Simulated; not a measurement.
# Ti2Rh under changes of volume

One of the cells (15.239 Å³/atom); the others are scaled copies at fixed shape and fractional positions:

```xyz
3
Lattice="-1.5260 1.5260 4.9080 1.5260 -1.5260 4.9080 1.5260 1.5260 -4.9080" Properties=species:S:1:pos:R:3 pbc="T T T"
Rh    0.0000    0.0000    0.0000
Ti    0.0000    0.0000    3.3219
Ti    0.0000    0.0000    6.4940
```

The cell comes from a database or a generator and needn't be the stable form of this composition.

* Program: an electronic-structure code
* Functional: r2SCAN
* Potentials or basis: built-in PAW
* Cutoff: 500 eV (not typed: the program's choice for these potentials)
* k mesh: 12 × 12 × 12
* Occupations: fermi-dirac, width 0.05 eV
* Spin: no spin polarisation

| volume (Å³/atom) | energy over the lowest point (meV/atom) | pressure (GPa) | largest force (eV/Å) |
| --- | --- | --- | --- |
| 14.324 | 30.95 | 11.9 | 0.213 |
| 14.629 | 12.67 | 7.4 | 0.129 |
| 14.934 | 2.62 | 3.3 | 0.054 |
| 15.239 | 0.00 | -0.4 | 0.013 |
| 15.543 | 4.06 | -3.7 | 0.074 |
| 15.848 | ? | ? | ? |
| 16.153 | 29.66 | -9.4 | 0.176 |

Q: What does the run at 15.848 Å³/atom give?

A: Energy over the lowest point 14.15 meV/atom; pressure -6.7 GPa; largest force 0.128 eV/Å.

Worked out: A Birch-Murnaghan fit of order 3 (a polynomial in V^(-2/3)) to the other rows has its minimum at 15.20 Å³/atom with B0 = V·E''(V) = 177 GPa and B' = 4.2 at fixed shape and positions, which overstates the stiffness. It gives 14.14 meV/atom at 15.848 Å³/atom, against the run's 14.15, and -dE/dV = -6.8 GPa, against -6.7.

Energies are extrapolated to zero smearing.

Caveats: the PAW data sets come from PBE, with cores solved anew for the run's functional, which leaves a small shift of forces and pressure.

Time and hardware: 7 timed runs behind this (r2SCAN single point; inputs of 3 atoms) took 22 to 30 s of wall time each (median 29 s), on 2 threads of Intel Xeon at 2.5 GHz (Skylake/Cascade Lake). Launch command: `dft run input.yaml --threads 2 --pin off --max-ram 5632MiB --backend cpu --events-out ev --progress --plain --runs-dir out`. The hosts were shared, and the program was a development build.
